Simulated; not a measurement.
# ScB (triplet): one geometry, many settings at distance Sc1–B2 = 5.803 Å

Aim: run ScB (triplet) at one geometry under a spread of methods and options, and see what each costs and gives.

Program: an electronic-structure code, Gaussian basis. Level of theory: the settings change from run to run. These are calculated values, not measurements.

46 further runs of the same task are left out: 22 for a known fault of the program, 13 that didn't finish, 11 set aside as unsound or not needed.

## 1. What is computed

The geometry derives from a PBE0/def2-TZVP stationary point (not a proven minimum). One bond is set to the value named and the two fragments are kept rigid.

2 atoms, charge 0, spin multiplicity 3.

Atoms are counted from 1 here; the program's logs count them from 0.

No contacts short enough for the rule that draws bonds.

## 2. MP2 on ROHF/def2-SVP

File in.yaml:

```yaml
crystal:
  periodic: [false, false, false]
  atoms:
    - {symbol: Sc, position_ang: [0.000000, 0.000000, 0.000000]}
    - {symbol: B, position_ang: [0.000000, 0.000000, 5.803000]}
basis:
  gaussian: {orbitals: def2-SVP}
magnetization: {spin_polarized: false, initial_magnetization: 2}
correlation: {method: mp2, electrons: outside_noble_gas}
scf: {lower_state_search: light}
```

Launch:

```console
> dft run in.yaml --threads 1 --pin off --events-out ev --progress --plain --max-ram 2393MiB
```

Standard output (excerpt; [...] marks lines left out):

```text
Functional definition: HF
  name "HF"
  cite "Fock, Z. Phys. 61, 126 (1930) doi:10.1007/BF01340294"
  parent pbe
[...]
492 factors; integrals over basis functions are off by at most 2.6e-4 eV
[...]
mean field -21337.12804383 eV, -784.1249927860 hartree, gradient 2.2e-6 eV, S^2 2.000000; 13 other end points of the search recorded, 0 dependent functions left out
[...]
10 core orbitals not correlated: weight in the atoms' cores, before any rotation towards them, 1.000 or more for the frozen orbitals, at most 0.000 for the correlated occupied ones
reference -21337.12804383 eV, -784.1249927860 hartree; 4, 2 occupied and 31, 33 virtual orbitals, 492 factors
second order -1.62977758 eV of doubles, -0.05729218 eV of singles
Total energy: -21338.81511359 eV, -784.1869914559 hartree
```

Run time: 20 s. Hardware: 1 thread of Arm Neoverse N1, shared host.

## 3. NEVPT2(4,4)/6-31G*

File in.yaml:

```yaml
crystal:
  periodic: [false, false, false]
  atoms:
    - {symbol: Sc, position_ang: [0.000000, 0.000000, 0.000000]}
    - {symbol: B, position_ang: [0.000000, 0.000000, 5.803000]}
basis:
  gaussian: {orbitals: "6-31G*"}
magnetization: {spin_polarized: false, initial_magnetization: 2}
correlation: {method: sc_nevpt2, electrons: outside_noble_gas, active_space: {window: {electrons: 4, orbitals: 4}, states: [{multiplicity: 3, weights: [0.5, 1, 1]}, {multiplicity: 5, weights: [1]}], root: 2}}
scf: {lower_state_search: light}
```

The command is unchanged.

Standard output (excerpt; [...] marks lines left out):

```text
Functional definition: HF
  name "HF"
  cite "Fock, Z. Phys. 61, 126 (1930) doi:10.1007/BF01340294"
  parent pbe
[...]
821 factors; integrals over basis functions are off by at most 1.2e-7 eV
[...]
mean field -21339.02782087 eV, -784.1948083044 hartree, gradient 9.5e-6 eV, S^2 2.000000; 21 other end points of the search recorded, 0 dependent functions left out
reference -21339.02782087 eV, -784.1948083044 hartree; 14, 12 occupied and 37, 39 virtual orbitals, 821 factors
state -21339.26108441 eV, -784.2033805815 hartree
state -21337.98219316 eV, -784.1563821948 hartree
state -21337.62698330 eV, -784.1433284732 hartree
state -21339.26108441 eV, -784.2033805815 hartree; corrected -21340.70777885 eV, -784.2565456216 hartree
state -21337.98219316 eV, -784.1563821948 hartree; corrected -21339.13491991 eV, -784.1987441216 hartree
state -21337.62698330 eV, -784.1433284732 hartree; corrected -21338.83597867 eV, -784.1877582335 hartree
state -21337.97977331 eV, -784.1562932671 hartree
state -21337.97977331 eV, -784.1562932671 hartree; corrected -21339.13232251 eV, -784.1986486690 hartree
Total energy: -21338.83597867 eV, -784.1877582335 hartree
```

Wall time 49 s (1 thread of Arm Neoverse N1, shared host).


## 4. CCSD(T) on ROHF/6-31G

File in.yaml:

```yaml
crystal:
  periodic: [false, false, false]
  atoms:
    - {symbol: Sc, position_ang: [0.000000, 0.000000, 0.000000]}
    - {symbol: B, position_ang: [0.000000, 0.000000, 5.803000]}
basis:
  gaussian: {orbitals: 6-31G}
magnetization: {spin_polarized: false, initial_magnetization: 2}
correlation: {method: ccsd_t, electrons: all}
scf: {omitted_lower_state_checks: [cluster_reference]}
```

Same command.

Standard output (excerpt; [...] marks lines left out):

```text
Functional definition: HF
  name "HF"
  cite "Fock, Z. Phys. 61, 126 (1930) doi:10.1007/BF01340294"
  parent pbe
[...]
526 factors; integrals over basis functions are off by at most 8.1e-4 eV
[...]
mean field -21339.00104165 eV, -784.1938241862 hartree, gradient 1.5e-10 eV, S^2 2.000000; 18 other end points of the search recorded, 0 dependent functions left out
reference -21339.00104165 eV, -784.1938241862 hartree; 14, 12 occupied and 24, 26 virtual orbitals, 526 factors
second order -5.28244490 eV of doubles, -0.00617484 eV of singles
cycle   1  -6.00510235 eV  change   -7.2e-1 eV  update   9.4e-2
[...]
cycle  30  -6.42713963 eV  change   -2.8e-6 eV  update   2.4e-5
perturbative correction -0.10518710 eV, -0.0038655545 hartree
Total energy: -21345.53336837 eV, -784.4338827655 hartree
Checks for a lower state left out: cluster_reference
```

Run time: 10 s. Hardware: 1 thread of Arm Neoverse N1, shared host.

From the report: correlation -6.5323 eV; T1 0.022; largest double amplitude 0.15.

## 5. BCCD on ROHF/6-31G

Changes to in.yaml since step 4:

```diff
@@ -8,3 +8,4 @@
 magnetization: {spin_polarized: false, initial_magnetization: 2}
-correlation: {method: ccsd_t, electrons: all}
-scf: {omitted_lower_state_checks: [cluster_reference]}
+correlation: {method: bccd, electrons: all}
+scf: {lower_state_search: off}
+output: {forces: true}
```

The command is unchanged.

Standard output (excerpt; [...] marks lines left out):

```text
Functional definition: HF
  name "HF"
  cite "Fock, Z. Phys. 61, 126 (1930) doi:10.1007/BF01340294"
  parent pbe
[...]
526 factors; integrals over basis functions are off by at most 8.1e-4 eV
[...]
mean field -21339.00104165 eV, -784.1938241862 hartree, gradient 1.5e-10 eV, S^2 2.000000; 1 other end points of the search recorded, 0 dependent functions left out
reference -21339.00104165 eV, -784.1938241862 hartree; 14, 12 occupied and 24, 26 virtual orbitals, 526 factors
second order -5.28244490 eV of doubles, -0.00617484 eV of singles
cycle   1  -6.01451542 eV  change   -7.3e-1 eV  update   9.4e-2
[...]
cycle 200  -6.42595974 eV  change  -1.1e-11 eV  update   3.1e-9
[...]
Total energy: -21345.42700139 eV, -784.4299738510 hartree
Atom 0 at     0.000000     0.000000     0.000000 Å, force     0.000000    -0.000000     0.015892 eV/Å
Atom 1 at     0.000000     0.000000     5.803000 Å, force    -0.000000     0.000000    -0.015892 eV/Å
Dipole moment:     0.000000    -0.000000     0.069650 e Å
Checks for a lower state left out: starts, cluster_reference, orbital_swaps, neighbouring_geometries, increment
```

It took 2.1 min on 1 thread of Arm Neoverse N1, shared host; peak memory 0.26 GiB.

From the report: correlation -6.4260 eV; largest double amplitude 0.15.

## 6. All runs side by side

Where basis and cores are those of an earlier FCI/def2-SVP run (-21339.7550 eV), and the state is the same kind, the miss against it is given.

```
                                            level         correlated  functions  energy (eV)  from FCI (meV)     time
                             MP2 on ROHF/def2-SVP  outside noble gas         45  -21338.8151           939.8     20 s
NEVPT2(4,4)/6-31G* (excited root 2 of an average)  outside noble gas         51  -21338.8360                     49 s
                            CCSD(T) on ROHF/6-31G                all         38  -21345.5334                     10 s
                               BCCD on ROHF/6-31G                all         38  -21345.4270                  2.1 min
```

## 7. What came out

| quantity | value |
| --- | --- |
| runs | 4 |
| quickest | CCSD(T) on ROHF/6-31G, 10 s |
| slowest | BCCD on ROHF/6-31G, 2.1 min |

What this shows: Total energies in different bases, with other cores or another treatment of relativity can't be set against each other. BCCD on ROHF/6-31G took 13 times as long as CCSD(T) on ROHF/6-31G; the jobs differ in more than the method.
